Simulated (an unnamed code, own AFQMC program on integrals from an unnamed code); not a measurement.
# Fe+ (quartet): AFQMC on the coupled-cluster ladder, def2-TZVPP, part 2 of 2

unnamed code, Gaussian basis, and an in-house AFQMC program on its integrals; all values are calculated; def2-TZVPP, frozen cores. The steps go on from the part before.

## Step 9: CCSDT(Q) on UHF

in.yaml reads:

```yaml
crystal:
  periodic: [false, false, false]
  atoms:
    - {symbol: Fe, position_ang: [0.000000, 0.000000, 0.000000]}
basis:
  gaussian: {orbitals: def2-TZVPP}
total_charge: 1
magnetization: {spin_polarized: true, initial_magnetization: 3}
correlation: {method: ccsdt_q, electrons: outside_noble_gas}
```

On the command line:

```
$ dft run in.yaml --threads 1 --pin off --events-out ev --progress --plain --max-ram 24576MiB --backend cuda --devices 0, --max-vram 18GiB
```

Standard output, shortened:

```text
Functional definition: HF
  name "HF"
  cite "Fock, Z. Phys. 61, 126 (1930) doi:10.1007/BF01340294"
  parent pbe
[...]
714 factors; integrals over basis functions are off by at most 4.2e-8 eV
[...]
mean field -34345.26816069 eV, -1262.1653248465 hartree, gradient 1.1e-9 eV, S^2 4.757134; 36 other end points of the search recorded, 0 dependent functions left out
determinant -34345.26816069 eV, -1262.1653248465 hartree, with singles and doubles -34349.33560614 eV, -1262.3148007098 hartree
determinant -34345.26803828 eV, -1262.1653203479 hartree, with singles and doubles -34349.33613463 eV, -1262.3148201314 hartree
determinant -34345.26790876 eV, -1262.1653155881 hartree, with singles and doubles -34349.33621330 eV, -1262.3148230226 hartree
determinant -34344.48762213 eV, -1262.1366405835 hartree, with singles and doubles -34349.77413954 eV, -1262.3309165149 hartree
[...]
determinant -34344.48762213 eV, -1262.1366405835 hartree, with singles and doubles -34349.72256043 eV, -1262.3290210175 hartree
determinant -34344.31540200 eV, -1262.1303116103 hartree, with singles and doubles -34349.69367903 eV, -1262.3279596457 hartree
determinant -34344.10733838 eV, -1262.1226654135 hartree, with singles and doubles -34349.47658551 eV, -1262.3199816059 hartree
9 core orbitals not correlated: weight in the atoms' cores, before any rotation towards them, 0.999 or more for the frozen orbitals, at most 0.000 for the correlated occupied ones
reference -34344.48762213 eV, -1262.1366405835 hartree; 5, 2 occupied and 50, 53 virtual orbitals, 714 factors
second order -5.40886916 eV of doubles, -0.00000000 eV of singles
cycle   1  -5.13258870 eV  change    2.8e-1 eV  update   6.4e-2
[...]
cycle  23  -5.39388533 eV  change   -9.9e-8 eV  update   6.0e-7
perturbative correction -0.00270058 eV, -0.0000992446 hartree
Total energy: -34349.88420804 eV, -1262.3349614577 hartree
```

Run time: 71 s. Hardware: 1 × NVIDIA H100 80GB HBM3 with 1 thread of AMD EPYC 7R13 (Zen 3), shared host; peak host memory 1.7 GiB.

From the report: ⟨S²⟩ of the determinant 3.758 (pure quartet: 3.75); correlation -5.3966 eV; T1 0.011; largest double amplitude 0.03.

## Step 10: Phaseless AFQMC, CISD trial on UHF

It reads the integrals that the CCSD(T) run on this determinant wrote.

On the command line:

```
$ afqmc ham --method phaseless --trial cisd --walkers 3600 --populations 20 --least-time 60 --time-step 0.005 --steps-per-block 50 --equilibration-blocks 40 --max-blocks 4000 --target-error 0.00016 --factor-cut 1e-05 --start spin_pure --seed 9406 --release-times 0.24,0.5,1,1.5 --release-step 0.02 --release-every 3 --taylor-order 6
```

Standard output:

```text
orbitals 55  electrons 5 2  factors 428 of 451
reference energy -1262.13664056 Eh
CCSD correlation -0.19238042 Eh in 12 cycles, weight of the determinant in the CISD state 0.9600
energy of the start -1262.328993 Eh
 block  time / (1/Eh)  mean weight  energy / Eh
     1     0.250  1.0004  -1262.330140
     2     0.500  1.0000  -1262.332269
     3     0.750  1.0002  -1262.333329
     4     1.000  1.0001  -1262.333418
     5     1.250  1.0000  -1262.334419
     6     1.500  0.9999  -1262.334241
     7     1.750  1.0002  -1262.334477
     8     2.000  0.9996  -1262.334850
     9     2.250  0.9999  -1262.334783
    10     2.500  0.9999  -1262.334504
    11     2.750  0.9999  -1262.334524
    13     3.250  1.0000  -1262.335536
    15     3.750  1.0002  -1262.335544
    17     4.250  1.0001  -1262.335100
    19     4.750  0.9996  -1262.334440
    21     5.250  1.0000  -1262.334885
    23     5.750  0.9998  -1262.335118
    25     6.250  0.9996  -1262.334772
    27     6.750  1.0003  -1262.334685
    29     7.250  0.9999  -1262.334726
    31     7.750  1.0002  -1262.335045
    33     8.250  0.9997  -1262.334704
    35     8.750  1.0002  -1262.334775
    37     9.250  1.0000  -1262.335510
    39     9.750  1.0001  -1262.335305
    41    10.250  0.9998  -1262.334014
    43    10.750  1.0002  -1262.334616
    45    11.250  1.0003  -1262.334030
    47    11.750  0.9998  -1262.334327
    49    12.250  1.0003  -1262.334605
    51    12.750  0.9992  -1262.334578
    53    13.250  1.0003  -1262.334285
    55    13.750  1.0006  -1262.335447
    57    14.250  1.0002  -1262.334797
    59    14.750  1.0001  -1262.335607
    61    15.250  0.9997  -1262.334004
    63    15.750  0.9995  -1262.333962
    65    16.250  1.0006  -1262.335309
    67    16.750  0.9994  -1262.335819
    69    17.250  0.9990  -1262.333383
    71    17.750  1.0003  -1262.333989
    73    18.250  0.9997  -1262.334864
    75    18.750  0.9997  -1262.333974
    77    19.250  0.9991  -1262.334570
    79    19.750  1.0003  -1262.334404
    81    20.250  1.0000  -1262.333971
    83    20.750  1.0005  -1262.334268
    85    21.250  1.0000  -1262.334492
    87    21.750  0.9998  -1262.335020
    89    22.250  1.0004  -1262.333750
error from the spread of 20 populations
released: time / (1/Eh)  energy / Eh  error  mean overlap
  0.24  -1262.334990  0.000106  0.9952
  0.50  -1262.334799  0.000138  0.9931
  1.00  -1262.335091  0.000193  0.9913
  1.50  -1262.334704  0.000243  0.9879
energy -1262.334553 +/- 0.000124 Eh
```

Energy -34349.8731 ± 0.0034 eV. Caveats: constraint bias not in the error.

## Step 11: Phaseless AFQMC, single-determinant trial on UHF

It reads the integrals that the CCSD(T) run on this determinant wrote.

On the command line:

```
$ afqmc ham --method phaseless --trial hf --walkers 3600 --populations 20 --least-time 40 --time-step 0.005 --steps-per-block 20 --equilibration-blocks 160 --max-blocks 4000 --target-error 0.0008 --factor-cut 1e-05 --start spin_pure --seed 4294 --taylor-order 6
```

Standard output:

```text
orbitals 55  electrons 5 2  factors 428 of 451
reference energy -1262.13664056 Eh
CCSD correlation -0.19238042 Eh in 12 cycles, weight of the determinant in the CISD state 0.9600
energy of the start -1262.136808 Eh
 block  time / (1/Eh)  mean weight  energy / Eh
     1     0.100  1.0019  -1262.234718
     2     0.200  1.0019  -1262.268810
     3     0.300  1.0022  -1262.291569
     4     0.400  1.0013  -1262.305018
     5     0.500  1.0013  -1262.312662
     6     0.600  1.0010  -1262.321624
     7     0.700  1.0006  -1262.324711
     8     0.800  1.0001  -1262.325728
     9     0.900  1.0000  -1262.331155
    10     1.000  1.0001  -1262.330606
    15     1.500  1.0004  -1262.335334
    22     2.200  1.0003  -1262.334503
    29     2.900  1.0000  -1262.329419
    36     3.600  1.0002  -1262.342775
    43     4.300  0.9999  -1262.335302
    50     5.000  0.9999  -1262.338074
    57     5.700  1.0007  -1262.333639
    64     6.400  1.0000  -1262.329798
    71     7.100  1.0000  -1262.333222
    78     7.800  1.0000  -1262.333830
    85     8.500  1.0000  -1262.332498
    92     9.200  0.9994  -1262.333800
    99     9.900  0.9997  -1262.337112
   106    10.600  1.0001  -1262.334108
   113    11.300  1.0000  -1262.333500
   120    12.000  0.9997  -1262.336582
   127    12.700  1.0002  -1262.337608
   134    13.400  0.9998  -1262.332948
   141    14.100  0.9998  -1262.332900
   148    14.800  1.0004  -1262.338504
   155    15.500  1.0002  -1262.335767
   162    16.200  1.0004  -1262.343442
   169    16.900  0.9995  -1262.333018
   176    17.600  1.0005  -1262.335704
   183    18.300  1.0002  -1262.331813
   190    19.000  1.0001  -1262.334017
   197    19.700  1.0000  -1262.334158
   204    20.400  1.0002  -1262.336867
   211    21.100  1.0001  -1262.336459
   218    21.800  0.9993  -1262.335788
   225    22.500  0.9999  -1262.332537
   232    23.200  0.9998  -1262.326494
   239    23.900  0.9995  -1262.331622
   246    24.600  0.9999  -1262.325074
   253    25.300  1.0004  -1262.331385
   260    26.000  1.0002  -1262.328929
   267    26.700  0.9997  -1262.332440
   274    27.400  0.9999  -1262.331692
   281    28.100  1.0005  -1262.335250
   288    28.800  1.0003  -1262.337998
error from the spread of 20 populations
energy -1262.333843 +/- 0.000779 Eh
```

Hardware: 1 × NVIDIA H100 80GB HBM3 with 2 threads of AMD EPYC 7R13 (Zen 3), shared host.

Energy -34349.8538 ± 0.0212 eV. Caveats: constraint bias not in the error.

## Step 12: Free-projection AFQMC, CISD trial on UHF

It reads the integrals that the CCSD(T) run on this determinant wrote.

On the command line:

```
$ afqmc ham --method free --trial cisd --walkers 3600 --time-step 0.03 --max-blocks 4000 --target-error 0.00032 --factor-cut 1e-05 --seed 9364 --times 0,0.3,0.6,1.2,1.8,2.4,3.6,4.8,6 --taylor-order 8
```

Standard output:

```text
orbitals 55  electrons 5 2  factors 428 of 451
reference energy -1262.13664056 Eh
CCSD correlation -0.19238042 Eh in 12 cycles, weight of the determinant in the CISD state 0.9600
repeat  energy at the last time / Eh  error
    10  -1262.335040  0.000101
    20  -1262.335267  0.000134
    30  -1262.335150  0.000131
time / (1/Eh)  energy / Eh  error  mean overlap
  0.00  -1262.329058  0.000015  1.0417
  0.30  -1262.333492  0.000035  1.0396
  0.60  -1262.334226  0.000034  1.0386
  1.20  -1262.334791  0.000038  1.0300
  1.80  -1262.334822  0.000046  1.0265
  2.40  -1262.334810  0.000054  1.0210
  3.60  -1262.334819  0.000070  1.0236
  4.80  -1262.334985  0.000097  1.0199
  6.00  -1262.335128  0.000129  1.0127
energy -1262.335128 +/- 0.000129 Eh
```

Energy -34349.8887 ± 0.0035 eV. Caveats: remainder of the start not in the error.

## Step 13: All levels side by side

On the UHF determinant, counted from CCSDT(Q) (a yardstick, not exact):

| level | energy (eV) | from CCSDT(Q) (kcal/mol) | statistical error (kcal/mol) |
| --- | --- | --- | --- |
| HF | -34344.4876 | +124.45 |  |
| MP2 | -34349.8965 | -0.28 |  |
| CCSD | -34349.7226 | +3.73 |  |
| CCSD(T) | -34349.8779 | +0.15 |  |
| CCSDT(Q) | -34349.8842 | 0.00 |  |
| Phaseless AFQMC, CISD trial, step 0.005, 3600 walkers | -34349.8731 | +0.26 | 0.08 |
| Phaseless AFQMC, single-determinant trial, step 0.005, 3600 walkers | -34349.8538 | +0.70 | 0.49 |
| Free-projection AFQMC, CISD trial, step 0.03, 3600 walkers | -34349.8887 | -0.10 | 0.08 |

The functionals' totals stand on their own zeros and serve differences with other points: PBE -34371.542 eV; r2SCAN -34377.489 eV; PBE0 -34372.269 eV; B3LYP -34379.204 eV; wB97M-V -34376.517 eV; B2PLYP -34370.889 eV.

## Step 14: What came out

What follows sums up all 2 parts.

```
                                                      quantity                  value
                                  CCSD(T) on UHF from CCSDT(Q)         +0.15 kcal/mol
              Phaseless AFQMC, CISD trial on UHF from CCSDT(Q)  +0.26 ± 0.08 kcal/mol
Phaseless AFQMC, single-determinant trial on UHF from CCSDT(Q)  +0.70 ± 0.49 kcal/mol
        Free-projection AFQMC, CISD trial on UHF from CCSDT(Q)  -0.10 ± 0.08 kcal/mol
```

In words: On UHF the phaseless walk with the CISD trial lies +0.26 kcal/mol from CCSDT(Q), 3 times its error bar. Free projection has no constraint; at the last time it gives -0.10 ± 0.08 kcal/mol, and from a start that isn't spin pure other spins can mix in. Error bars are statistical and leave out the constraint, the time step and what remains of the start.
